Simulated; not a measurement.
# BaPbO3 (Imma): from the listed cell to zero pressure, part 3 of 3

Aim: the volume at which the pressure of BaPbO3 (Imma) vanishes.

DFT r²SCAN, scalar-relativistic, plane waves, PAW.

### Step 4. A new volume, run 3

The input, input.yaml:

```yaml
crystal:
  lattice:
    - [-3.0352695956, 4.2881693074, 3.0648120289]
    - [3.0352695956, -4.2881693074, 3.0648120289]
    - [3.0352695956, 4.2881693074, -3.0648120289]
  atoms:
    - { symbol: Ba, position: [0.2441944072, 0.9941944072, 0.25] }
    - { symbol: Ba, position: [0.7558055928, 0.0058055928, 0.75] }
    - { symbol: Pb, position: [0.5, 0.5, 0.0] }
    - { symbol: Pb, position: [0.0, 0.5, 0.5] }
    - { symbol: O, position: [0.2135290021, 0.5, 0.2135290021] }
    - { symbol: O, position: [0.7864709979, 0.0, 0.2864709979] }
    - { symbol: O, position: [0.7864709979, 0.5, 0.7864709979] }
    - { symbol: O, position: [0.2135290021, 0.0, 0.7135290021] }
    - { symbol: O, position: [0.6854596074, 0.4354596074, 0.25] }
    - { symbol: O, position: [0.3145403926, 0.5645403926, 0.75] }
basis:
  ecutwfc: 500
  ecutrho_ratio: 4
kpoints:
  mp_grid: { grid: [6, 6, 6] }
hamiltonian:
  xc: r2scan
scf:
  occupations: { method: gaussian, width: 0.05 }
output:
  forces: true
  stress: true
  eigenvalues: true
relax:
  f_tol: 0.01
  max_steps: 40
  cell: { stress_tol: 0.1, fix: [volume] }
```

Command:

```bash
$ dft run input.yaml --threads 4 --pin off --max-ram 10240MiB --backend cpu --events-out ev --progress --plain --runs-dir out
```

The log of the run:

```text
Warning: RAYON_NUM_THREADS=4 ignored (pool sized by the plan → 4); use --threads N
Engine: dft, x86_64-unknown-linux-gnu
Pseudopotentials: kind: paw
Pseudopotential: Ba, paw, valence charge 10, recommended cutoff 500 eV (meta_gga), Ba.paw
Pseudopotential: Pb, paw, valence charge 14, recommended cutoff 500 eV (meta_gga), Pb.paw
Pseudopotential: O, paw, valence charge 6, recommended cutoff 500 eV (meta_gga), O.paw
Functional definition: r2SCAN
  parameter k0 = 0.174
  parameter k1 = 0.065
  parameter a1 = 4.9479
  exchange = r2scan_x(k0 = k0, k1 = k1, a1 = a1)
  correlation = r2scan_c
Crystal: 10 atoms, lattice volume = 159.563 Å³
Basis set: ecut = 500 eV, 4039 PW (Γ), exchange–correlation on 180×180×180 points (64 copies of the dense FFT grid, shifted against one another)
Bands: 52, of which v1, the nominal top of the filled ones, is band 42 counted from 1 (41 counted from 0)
Symmetry: 8 space group operations
Space group: Imma (ITA 74), of the structure as read, at distance tolerance 5.4e-5 Å
k-points: 46 of 216
Non-local potential: Ba, projectors of the file, l = 0: 3, l = 1: 2, l = 2: 2, l = 3: 2
Non-local potential: Pb, projectors of the file, l = 0: 2, l = 1: 2, l = 2: 2, l = 3: 2
Non-local potential: O, projectors of the file, l = 0: 2, l = 1: 2, l = 2: 1
PAW form: soft (Blöchl's): semilocal exchange-correlation on the pseudo side does not see the compensation charge
PAW frozen core: Ba, regenerated for the run's functional (the file was generated under x = pbe(κ = 0.804, μ = 0.2195149727645171), c = pbe(β = 0.06672455060314922))
PAW frozen core: Pb, regenerated for the run's functional (the file was generated under x = pbe(κ = 0.804, μ = 0.2195149727645171), c = pbe(β = 0.06672455060314922))
PAW frozen core: O, regenerated for the run's functional (the file was generated under x = pbe(κ = 0.804, μ = 0.2195149727645171), c = pbe(β = 0.06672455060314922))
PAW one-centre angular grid: Ba, 302 points (default); XC on 160 Gauss nodes
PAW one-centre angular grid: Pb, 590 points (default); XC on 160 Gauss nodes
PAW one-centre angular grid: O, 302 points (default); XC on 160 Gauss nodes
Initial density: superposition of atomic densities (neutral atoms: chi_scale 0, normalization atom), corrected by the library's trained network
Initial wavefunctions: pseudopotential atomic-orbital guess
Functional: x = r2scan, c = r2scan; τ floored in thin density (d = 2e-4 eV/Å³)
SCF iter   1: F=—  HF=-39185.470190 eV  |F-HF|=—  |Δ(HF+E_count)|=         —  Δρ=9.75e-3  dr2=1.33e-1  dr2_τ=2.83e-1  ethr=1.77e-3  ⟨swp⟩=8.7  Hψ=12309  notcnv=0  defer=53
preconditioner: auto → Resta (q_TF=auto, 2.452 Å⁻¹)  ε∞=3.6  [insulator: Δε(μ)=0.328 eV  Ē_g=16.625 eV  σ=0.050 eV  W_gap=1.00  n_scr=50 (ndim 8)  ℏωp=26.9 eV  f_vac=0.001  D(μ)=0.00/eV (n_scr^D=0)  ε∞_Penn≈3.6]
SCF iter   2: F=—  HF=-39185.677633 eV  |F-HF|=—  |Δ(HF+E_count)|=   2.07e-1  Δρ=5.30e-3  dr2=2.64e-2  dr2_τ=2.77e-3  ethr=1.59e-4  ⟨swp⟩=3.6  Hψ=5099  notcnv=0  defer=172
SCF iter   3: F=—  HF=-39185.672895 eV  |F-HF|=—  |Δ(HF+E_count)|=   4.74e-3  Δρ=1.92e-3  dr2=5.71e-3  dr2_τ=8.70e-4  ethr=3.15e-5  ⟨swp⟩=2.3  Hψ=4069  notcnv=0  defer=172
SCF iter   4: F=—  HF=-39185.672077 eV  |F-HF|=—  |Δ(HF+E_count)|=   8.18e-4  Δρ=8.89e-4  dr2=1.07e-3  dr2_τ=1.88e-4  ethr=6.80e-6  ⟨swp⟩=2.6  Hψ=4034  notcnv=0  defer=172
SCF iter   5: F=—  HF=-39185.671972 eV  |F-HF|=—  |Δ(HF+E_count)|=   1.04e-4  Δρ=2.51e-4  dr2=5.24e-5  dr2_τ=1.10e-5  ethr=1.27e-6  ⟨swp⟩=2.0  Hψ=3053  notcnv=0  defer=172
SCF iter   6: F=—  HF=-39185.671887 eV  |F-HF|=—  |Δ(HF+E_count)|=   8.50e-5  Δρ=6.11e-5  dr2=6.12e-6  dr2_τ=4.58e-7  ethr=6.23e-8  ⟨swp⟩=2.7  Hψ=4684  notcnv=0  defer=172
SCF iter   7: F=—  HF=-39185.671889 eV  |F-HF|=—  |Δ(HF+E_count)|=   1.67e-6  Δρ=1.11e-5  dr2=1.81e-7  dr2_τ=2.24e-8  ethr=7.28e-9  ⟨swp⟩=2.3  Hψ=4047  notcnv=0  defer=172
SCF iter   8: F=-39185.671889 eV  HF=-39185.671889 eV  |F-HF|=3.91e-9  |Δ(HF+E_count)|=   8.58e-8  Δρ=3.25e-6  dr2=1.72e-8  dr2_τ=1.16e-9  ethr=1.19e-10  ⟨swp⟩=16.0  Hψ=13717  notcnv=0
SCF 1 converged in 8 iterations: F = -39185.671889 eV  dr2 = 1.72e-8
relax step   1: F+E_penalty+E_count = -39185.67188896 eV  Δ(F+E_penalty+E_count) = +0.000e0 eV  max|allowed force component| = 2.412e-2 eV/Å  Δτ_max = 0.0000 Å  P = -1.196 GPa  Ω = 159.563 Å³  fix = [volume]  reactions: volume -1.196 GPa  (8 SCF iters, dr2 threshold 1.00e-7 eV, accepted)
Initial density: handed on by an earlier stage of this run
Initial wavefunctions: those handed on with the density
iter 1 solved again at ethr=6.80e-6 eV; its pass at ethr=3.10e-3 eV (dr2=5.71e-3 eV) is discarded
SCF iter   1: F=—  HF=-39185.666421 eV  |F-HF|=—  |Δ(HF+E_count)|=         —  Δρ=1.30e-3  dr2=5.76e-3  dr2_τ=4.09e-3  ethr=6.80e-6  ⟨swp⟩=4.0  Hψ=10278  notcnv=0
preconditioner: auto → Resta (q_TF=auto, 2.452 Å⁻¹)  ε∞=3.7  [insulator: Δε(μ)=0.252 eV  Ē_g=16.521 eV  σ=0.050 eV  W_gap=1.00  n_scr=50 (ndim 8)  ℏωp=26.9 eV  f_vac=0.001  D(μ)=0.00/eV (n_scr^D=0)  ε∞_Penn≈3.7]
SCF iter   2: F=—  HF=-39185.671006 eV  |F-HF|=—  |Δ(HF+E_count)|=   4.58e-3  Δρ=7.03e-4  dr2=1.30e-3  dr2_τ=1.12e-4  ethr=6.80e-6  ⟨swp⟩=2.0  Hψ=4769  notcnv=0
SCF iter   3: F=—  HF=-39185.670732 eV  |F-HF|=—  |Δ(HF+E_count)|=   2.74e-4  Δρ=4.36e-4  dr2=4.50e-4  dr2_τ=5.26e-5  ethr=1.55e-6  ⟨swp⟩=2.0  Hψ=3395  notcnv=0
SCF iter   4: F=—  HF=-39185.670650 eV  |F-HF|=—  |Δ(HF+E_count)|=   8.18e-5  Δρ=9.41e-5  dr2=1.35e-5  dr2_τ=7.00e-7  ethr=5.35e-7  ⟨swp⟩=2.0  Hψ=3352  notcnv=0
SCF iter   5: F=—  HF=-39185.670536 eV  |F-HF|=—  |Δ(HF+E_count)|=   1.14e-4  Δρ=3.03e-5  dr2=1.01e-6  dr2_τ=1.73e-7  ethr=1.61e-8  ⟨swp⟩=2.1  Hψ=4331  notcnv=0
SCF iter   6: F=—  HF=-39185.670537 eV  |F-HF|=—  |Δ(HF+E_count)|=   7.95e-7  Δρ=9.99e-6  dr2=1.17e-7  dr2_τ=1.43e-8  ethr=1.20e-9  ⟨swp⟩=2.3  Hψ=4342  notcnv=0
SCF iter   7: F=-39185.670537 eV  HF=-39185.670537 eV  |F-HF|=9.66e-9  |Δ(HF+E_count)|=   6.78e-8  Δρ=4.79e-6  dr2=2.82e-8  dr2_τ=4.00e-9  ethr=4.33e-11  ⟨swp⟩=12.9  Hψ=14873  notcnv=0
the search or the solves at the SCF's close seem to have found levels that the self-consistency loop had missed (the run counts 1). By its estimate they hold under 1e-12 electrons; where the run keeps them, the occupations were computed again with them
SCF 2 converged in 7 iterations: F = -39185.670537 eV  dr2 = 2.82e-8
relax step   2: F+E_penalty+E_count = -39185.67053694 eV  Δ(F+E_penalty+E_count) = +1.352e-3 eV  max|allowed force component| = 9.498e-2 eV/Å  Δτ_max = 0.0197 Å  P = -1.242 GPa  Ω = 159.563 Å³  energy of the carried Pulay correction = +2.740e-17 eV  fix = [volume]  (7 SCF iters, dr2 threshold 3.64e-8 eV, rejected (line search))
iter 1 solved again at ethr=4.03e-6 eV; its pass at ethr=3.10e-3 eV (dr2=3.38e-3 eV) is discarded
SCF iter   1: F=—  HF=-39185.670129 eV  |F-HF|=—  |Δ(HF+E_count)|=         —  Δρ=1.03e-3  dr2=3.44e-3  dr2_τ=2.67e-3  ethr=4.03e-6  ⟨swp⟩=4.1  Hψ=9963  notcnv=0
preconditioner: auto → Resta (q_TF=auto, 2.452 Å⁻¹)  ε∞=3.7  [insulator: Δε(μ)=0.298 eV  Ē_g=16.523 eV  σ=0.050 eV  W_gap=1.00  n_scr=50 (ndim 8)  ℏωp=26.9 eV  f_vac=0.001  D(μ)=0.00/eV (n_scr^D=0)  ε∞_Penn≈3.7]
SCF iter   2: F=—  HF=-39185.672437 eV  |F-HF|=—  |Δ(HF+E_count)|=   2.31e-3  Δρ=5.64e-4  dr2=7.31e-4  dr2_τ=7.77e-5  ethr=4.03e-6  ⟨swp⟩=2.0  Hψ=4548  notcnv=0
SCF iter   3: F=—  HF=-39185.672286 eV  |F-HF|=—  |Δ(HF+E_count)|=   1.51e-4  Δρ=2.77e-4  dr2=2.21e-4  dr2_τ=1.91e-5  ethr=8.70e-7  ⟨swp⟩=2.0  Hψ=3318  notcnv=0
SCF iter   4: F=—  HF=-39185.672237 eV  |F-HF|=—  |Δ(HF+E_count)|=   4.92e-5  Δρ=6.73e-5  dr2=6.87e-6  dr2_τ=3.62e-7  ethr=2.63e-7  ⟨swp⟩=2.0  Hψ=3405  notcnv=0
SCF iter   5: F=—  HF=-39185.672130 eV  |F-HF|=—  |Δ(HF+E_count)|=   1.07e-4  Δρ=2.06e-5  dr2=4.79e-7  dr2_τ=7.33e-8  ethr=8.17e-9  ⟨swp⟩=2.0  Hψ=4318  notcnv=0
SCF iter   6: F=—  HF=-39185.672130 eV  |F-HF|=—  |Δ(HF+E_count)|=   2.29e-7  Δρ=8.54e-6  dr2=8.83e-8  dr2_τ=1.26e-8  ethr=5.70e-10  ⟨swp⟩=2.5  Hψ=4334  notcnv=0
SCF iter   7: F=—  HF=-39185.672130 eV  |F-HF|=—  |Δ(HF+E_count)|=   1.15e-8  Δρ=2.71e-6  dr2=9.60e-9  dr2_τ=1.11e-9  ethr=1.05e-10  ⟨swp⟩=2.7  Hψ=4790  notcnv=0
SCF iter   8: F=—  HF=-39185.672130 eV  |F-HF|=—  |Δ(HF+E_count)|=   2.68e-9  Δρ=6.87e-7  dr2=6.28e-10  dr2_τ=7.16e-11  ethr=1.14e-11  ⟨swp⟩=2.2  Hψ=3651  notcnv=0
SCF iter   9: F=-39185.672130 eV  HF=-39185.672130 eV  |F-HF|=2.18e-11  |Δ(HF+E_count)|=  2.62e-10  Δρ=2.16e-7  dr2=6.17e-11  dr2_τ=3.92e-12  ethr=1.00e-12  ⟨swp⟩=10.8  Hψ=12678  notcnv=0
SCF 3 converged in 9 iterations: F = -39185.672130 eV  dr2 = 6.17e-11
relax step   3: F+E_penalty+E_count = -39185.67212979 eV  Δ(F+E_penalty+E_count) = -2.408e-4 eV  max|allowed force component| = 1.993e-3 eV/Å  Δτ_max = 0.0047 Å  P = -1.214 GPa  Ω = 159.563 Å³  energy of the carried Pulay correction = +1.370e-17 eV  fix = [volume]  reactions: volume -1.214 GPa  (9 SCF iters, accepted)
Initial wavefunctions: pseudopotential atomic-orbital guess (no wavefunctions were taken with the density)
iter 1 solved again at ethr=1.45e-7 eV; its pass at ethr=3.10e-3 eV (dr2=1.22e-4 eV) is discarded
SCF iter   1: F=—  HF=-39185.672234 eV  |F-HF|=—  |Δ(HF+E_count)|=         —  Δρ=2.61e-5  dr2=2.00e-8  dr2_τ=5.08e-9  ethr=1.45e-7  ⟨swp⟩=4.4  Hψ=20853  notcnv=0
eigensolver tolerance schedule: the retry pair's looser diagonalisation over-reported the residual by 6085.94 of it (diagonalisation noise at 0.40 of the residual, at the tolerance the schedule requests for it); recorded, not acted on — ethr = c·dr2/N_el stays at c = 1.0e-1
preconditioner: auto → Resta (q_TF=auto, 2.452 Å⁻¹)  ε∞=3.7  [insulator: Δε(μ)=0.284 eV  Ē_g=16.523 eV  σ=0.050 eV  W_gap=1.00  n_scr=50 (ndim 8)  ℏωp=26.9 eV  f_vac=0.001  D(μ)=0.00/eV (n_scr^D=0)  ε∞_Penn≈3.7]
SCF iter   2: F=—  HF=-39185.672124 eV  |F-HF|=—  |Δ(HF+E_count)|=   1.10e-4  Δρ=1.32e-5  dr2=5.13e-9  dr2_τ=1.17e-7  ethr=2.38e-11  ⟨swp⟩=4.0  Hψ=5607  notcnv=0
SCF iter   3: F=—  HF=-39185.672125 eV  |F-HF|=—  |Δ(HF+E_count)|=   9.17e-7  Δρ=1.16e-6  dr2=1.57e-9  dr2_τ=4.14e-10  ethr=6.11e-12  ⟨swp⟩=2.0  Hψ=4324  notcnv=0
SCF iter   4: F=-39185.672125 eV  HF=-39185.672125 eV  |F-HF|=3.64e-11  |Δ(HF+E_count)|=   1.21e-9  Δρ=1.24e-7  dr2=9.63e-12  dr2_τ=8.49e-12  ethr=1.00e-12  ⟨swp⟩=8.1  Hψ=12558  notcnv=0
SCF 4 converged in 4 iterations: F = -39185.672125 eV  dr2 = 9.63e-12
relax step   4: F+E_penalty+E_count = -39185.67212496 eV  Δ(F+E_penalty+E_count) = +4.827e-6 eV  max|allowed force component| = 1.992e-3 eV/Å  Δτ_max = 0.0000 Å  P = -1.214 GPa  Ω = 159.563 Å³  fix = [volume]  reactions: volume -1.214 GPa  stress off target by 6.20e-2 GPa on what of the cell is left free  SCF on the basis re-selected at this cell (its energy is not comparable with the rows above)  (4 SCF iters)
basis re-selected at this cell: Δ(F+E_penalty+E_count) = +4.827e-6 eV, ΔP = +0.000 GPa vs the last step (what re-selecting the basis moved, of the pressure what is left beyond the Pulay correction that the steps carried, after the strain that the cell walked since its last selection, with what the two solves' SCF thresholds leave and, on support functions, any second-order correction that the steps lacked; it is no measure of the basis error at this ecutwfc). This SCF's stress stands 6.20e-2 GPa from its target on what of the cell is left free (relax.cell.stress_tol is 1.00e-1 GPa) and its largest allowed force component is 1.99e-3 eV/Å (relax.f_tol is 1.00e-2 eV/Å): within both
SCF converged after 4 iterations
Free energy (F): -39185.672125 eV
Harris-Foulkes:  -39185.672125 eV  (|F-HF|=3.64e-11)
Internal energy: -39185.672125 eV  (E = F + TS)
E sigma→0 (E₀):  -39185.672125 eV
Entropy (-TS):   -0.000000 eV (-0.000 meV/atom)
Fermi energy:    8.669950 eV
--- Per-component energies (eV) ---
  E_band       = -101.481277
  E_kinetic    = 1975.794027
  E_local      = -4663.224409  (includes V_loc(G=0)·N_el)
  E_nonlocal   = 1110.423223
  E_hartree    = 1815.159397
  E_xc         = -1163.684406
  E_vxc        = -1209.637490  (∫ρ·V_xc dr)
  E_paw        = -32356.981176  (= ΣΔE_a)
  E_vpaw       = -1020.428297  (= ΣTr[D̂ρ^β])
  E_aug_tail   = 0.006119  (compensation charges beyond the density's cutoff)
  E_vtau       = 75.266768  (kinetic-family band-sum trace: ∫τ·v_τ [+ j·A + Jᵃ·Aᵃ] dr)
  E_ewald      = -5905.045089
  E_core_change = 1.880191  (= ΣΔE_core)
  E_smearing   = -0.000000  (= −TS)
  E_closure    = 0.000000  (closes the sum)
  Σ components = -39185.672125   (vs F -39185.672125, Δ=0.00e0)
--- Forces (eV/Å), atoms counted from 1 ---
  atom   1  Ba     0.00000000     0.00000000    -0.00094463
  atom   2  Ba     0.00000000     0.00000000     0.00094463
  atom   3  Pb     0.00000000     0.00000000     0.00000000
  atom   4  Pb     0.00000000     0.00000000     0.00000000
  atom   5  O      0.00000000     0.00193938     0.00000000
  atom   6  O      0.00000000    -0.00193938     0.00000000
  atom   7  O      0.00000000    -0.00193938     0.00000000
  atom   8  O      0.00000000     0.00193938     0.00000000
  atom   9  O      0.00000000     0.00000000     0.00199239
  atom  10  O      0.00000000     0.00000000    -0.00199239
  max |Σ_I F_I| component: 4.77e-18 eV/Å
--- Stress (GPa, compression-positive) ---
       -1.174632       0.000000       0.000000
        0.000000      -1.276192       0.000000
        0.000000       0.000000      -1.191886
  P = ⅓ Tr σ = -1.2142 GPa (-12.142 kbar)
--- Band table (eV; the first three rows and the last of 46) ---
  k-point 0: bands = ["-17.1216", "-17.0064", "-9.8274", "-9.7964", "-9.5778", "-8.6550", "-8.6436", "-8.5666", "-7.3969", "-7.3952", "-7.1037", "-7.0983", "-7.0906", "-7.0187", "-7.0141", "-7.0017", "-5.0941", "-5.0451", "-2.2108", "-2.0689", "-1.9729", "-1.9188", "-1.8875", "-1.8558", "-0.4072", "4.5624", "4.6307", "4.7259", "6.1801", "7.2527", "7.2651", "7.2890", "7.4034", "7.5288", "7.6445", "7.9581", "7.9620", "8.0291", "8.1619", "8.2390", "8.4114", "8.5240", "8.8078", "13.9007", "14.1443", "14.1937", "14.3238", "14.7664", "15.2083", "16.1501", "16.5216", "16.6997"]
  k-point 1: bands = ["-17.1121", "-17.0127", "-9.7814", "-9.7514", "-9.5440", "-8.8183", "-8.8041", "-8.6911", "-7.1664", "-7.1638", "-7.0945", "-7.0874", "-7.0834", "-7.0230", "-7.0194", "-7.0037", "-5.2304", "-5.1930", "-2.1588", "-2.0164", "-1.9820", "-1.8685", "-1.8612", "-1.8228", "-0.1734", "3.8740", "4.7708", "4.8616", "6.5525", "7.0559", "7.2329", "7.2560", "7.3151", "7.5072", "7.5619", "7.8602", "7.9576", "7.9979", "8.0917", "8.1895", "8.2126", "8.2415", "9.1335", "13.7610", "14.3557", "14.3790", "14.7316", "15.0925", "15.3281", "16.4739", "16.6431", "16.7196"]
  k-point 2: bands = ["-17.0878", "-17.0307", "-9.6442", "-9.6185", "-9.4316", "-9.1224", "-9.1213", "-8.9513", "-7.0779", "-7.0669", "-7.0667", "-7.0382", "-7.0329", "-7.0249", "-6.6700", "-6.6583", "-5.5983", "-5.5838", "-2.0474", "-1.9593", "-1.8766", "-1.8423", "-1.8357", "-1.7350", "0.4737", "2.6025", "5.3554", "5.3997", "6.5675", "6.6741", "6.8932", "7.1536", "7.2149", "7.2229", "7.4211", "7.5889", "7.6925", "7.9155", "7.9612", "8.0058", "8.1133", "8.1366", "10.1388", "12.8396", "15.0077", "15.0189", "15.5237", "15.7012", "15.9405", "16.7615", "16.8056", "16.8348"]
  k-point 45: bands = ["-17.0755", "-17.0345", "-9.8081", "-9.7765", "-9.7664", "-8.7469", "-8.6707", "-8.6094", "-7.3980", "-7.0767", "-7.0577", "-7.0519", "-7.0473", "-7.0386", "-7.0165", "-6.8304", "-6.0799", "-4.9992", "-1.9130", "-1.8451", "-1.7819", "-1.7795", "-1.7740", "-1.7356", "1.4769", "3.3109", "4.5310", "4.6459", "4.9525", "6.3278", "6.5991", "6.6180", "7.3198", "7.4048", "7.4654", "7.4662", "7.5487", "7.6687", "7.7204", "7.8070", "8.3479", "8.5081", "11.7339", "13.6542", "15.6756", "16.0997", "16.1327", "16.1469", "16.1691", "16.7666", "17.2617", "17.3350"]
--- Relaxed structure (3 steps of the walk, 2 accepted, 1 SCFs on fresh bases) ---
  F+E_penalty+E_count = -39185.67212496 eV   max|allowed force component| = 1.992e-3 eV/Å   (the final SCF, on the basis selected at the relaxed cell)
  cell:  # Å, volume = 159.5633 Å³
    - [-3.0335476409242452, 4.286249045883258, 3.0679255612822893]
    - [3.0335476409242452, -4.286249045883258, 3.0679255612822893]
    - [3.0335476409242452, 4.286249045883258, -3.0679255612822893]
  atoms:
    - { symbol: Ba, position: [0.2449669556119028, 0.9949669556119027, 0.25000000000000006] }
    - { symbol: Ba, position: [0.7550330443880973, 0.005033044388097286, 0.75] }
    - { symbol: Pb, position: [0.5, 0.5, -1.5092787413480282e-20] }
    - { symbol: Pb, position: [-2.5444985106923878e-20, 0.5, 0.5] }
    - { symbol: O, position: [0.21372327010213768, 0.5, 0.21372327010213762] }
    - { symbol: O, position: [0.7862767298978625, 0.0, 0.28627672989786246] }
    - { symbol: O, position: [0.7862767298978623, 0.5, 0.7862767298978623] }
    - { symbol: O, position: [0.2137232701021376, -5.551115123125783e-17, 0.7137232701021377] }
    - { symbol: O, position: [0.6852387151869417, 0.43523871518694185, 0.24999999999999997] }
    - { symbol: O, position: [0.3147612848130582, 0.5647612848130582, 0.75] }
```

Run time: 45 s. Hardware: 4 threads of Intel Xeon Platinum 8488C (Sapphire Rapids), shared host; peak memory 1.2 GiB.

How the relaxation went:

```tsv
step	energy from step 1 (meV/atom)	largest force component (eV/Å)	pressure (GPa)	volume (Å³/atom)
1	0.0	0.024	-1.20	15.956
2	0.1	0.095	-1.24	15.956
3	0.0	0.002	-1.21	15.956
4	0.0	0.002	-1.21	15.956
```

Step 1 is the start. Step 2 was tried and not accepted. Step 4 repeats the geometry before it on a plane-wave basis chosen anew for the final cell, which leaves the energy as it was. The run keeps the 8 symmetry operations that it found, so it can't reach a distortion that breaks them.

In short: volume 15.956 Å³/atom, pressure -1.21 GPa, gap on the mesh 0.28 eV.

### Step 5. Next volume, run 4

The input, input.yaml:

```yaml
crystal:
  lattice:
    - [-3.0227376851, 4.2709751262, 3.0569931007]
    - [3.0227376851, -4.2709751262, 3.0569931007]
    - [3.0227376851, 4.2709751262, -3.0569931007]
  atoms:
    - { symbol: Ba, position: [0.2449669556, 0.9949669556, 0.25] }
    - { symbol: Ba, position: [0.7550330444, 0.0050330444, 0.75] }
    - { symbol: Pb, position: [0.5, 0.5, 0.0] }
    - { symbol: Pb, position: [0.0, 0.5, 0.5] }
    - { symbol: O, position: [0.2137232701, 0.5, 0.2137232701] }
    - { symbol: O, position: [0.7862767299, 0.0, 0.2862767299] }
    - { symbol: O, position: [0.7862767299, 0.5, 0.7862767299] }
    - { symbol: O, position: [0.2137232701, 0.0, 0.7137232701] }
    - { symbol: O, position: [0.6852387152, 0.4352387152, 0.25] }
    - { symbol: O, position: [0.3147612848, 0.5647612848, 0.75] }
basis:
  ecutwfc: 500
  ecutrho_ratio: 4
kpoints:
  mp_grid: { grid: [6, 6, 6] }
hamiltonian:
  xc: r2scan
scf:
  occupations: { method: gaussian, width: 0.05 }
output:
  forces: true
  stress: true
  eigenvalues: true
relax:
  f_tol: 0.01
  max_steps: 40
  cell: { stress_tol: 0.1, fix: [volume] }
```

Command:

```bash
$ dft run input.yaml --threads 4 --pin off --max-ram 10240MiB --backend cpu --events-out ev --progress --plain --runs-dir out
```

The log of the run (excerpt; [...] marks lines left out):

```text
Warning: RAYON_NUM_THREADS=4 ignored (pool sized by the plan → 4); use --threads N
[...]
[... 5 set-up lines as earlier in the session ...]
[...]
Crystal: 10 atoms, lattice volume = 157.864 Å³
[...]
    - { symbol: Pb, position: [0.0, 0.49999999999999994, 0.49999999999999994] }
    - { symbol: O, position: [0.2137232701, 0.5, 0.21372327009999997] }
    - { symbol: O, position: [0.7862767299, 0.0, 0.28627672989999997] }
    - { symbol: O, position: [0.7862767299, 0.5, 0.7862767298999999] }
    - { symbol: O, position: [0.21372327009999997, -2.7755575615628914e-17, 0.7137232700999999] }
    - { symbol: O, position: [0.6852387152, 0.43523871520000007, 0.25] }
    - { symbol: O, position: [0.3147612848, 0.5647612847999999, 0.7499999999999998] }
```

It took 22 s on 4 threads of Intel Xeon Platinum 8488C (Sapphire Rapids), shared host; peak memory 1.2 GiB.

How the relaxation went:

```tsv
step	energy from step 1 (meV/atom)	largest force component (eV/Å)	pressure (GPa)	volume (Å³/atom)
1	0.0	0.008	0.02	15.786
2	0.0	0.008	0.02	15.786
```

Step 1 is the start. Step 2 repeats the geometry before it on a plane-wave basis chosen anew for the final cell, which leaves the energy as it was.

Read off: volume 15.786 Å³/atom, pressure 0.02 GPa, mesh gap 0.29 eV.

### Step 6. The runs together

```tsv
run	functional	volume (Å³/atom)	pressure (GPa)	energy from the first of its functional (meV/atom)	k mesh
1	PBE	16.404	0.05	0.0	6×6×6
2	r2SCAN	16.404	-4.09	0.0	6×6×6
3	r2SCAN	15.956	-1.21	-7.5	6×6×6
4	r2SCAN	15.786	0.02	-8.2	6×6×6
```

The functional changes along the chain: a cheaper one finds the volume first.

### Step 7. Summary of results

What follows sums up all 3 parts. Changes of volume or cell count from the first structure of part 1.

```
         quantity                                                                      value
           volume                                                             15.786 Å³/atom
         pressure                                                                   0.02 GPa
conventional cell  a = 6.045 Å, b = 8.542 Å, c = 6.114 Å, α = 90.00°, β = 90.00°, γ = 90.00°
  gap on the mesh                                                                    0.29 eV
```

What this shows: The volume went from 15.43 to 15.79 Å³/atom (+2.3 %), where 0.02 GPa is left. Spin–orbit coupling is left out, though the cell holds Pb; in elements this heavy it can shift levels and gaps by tenths of an eV.
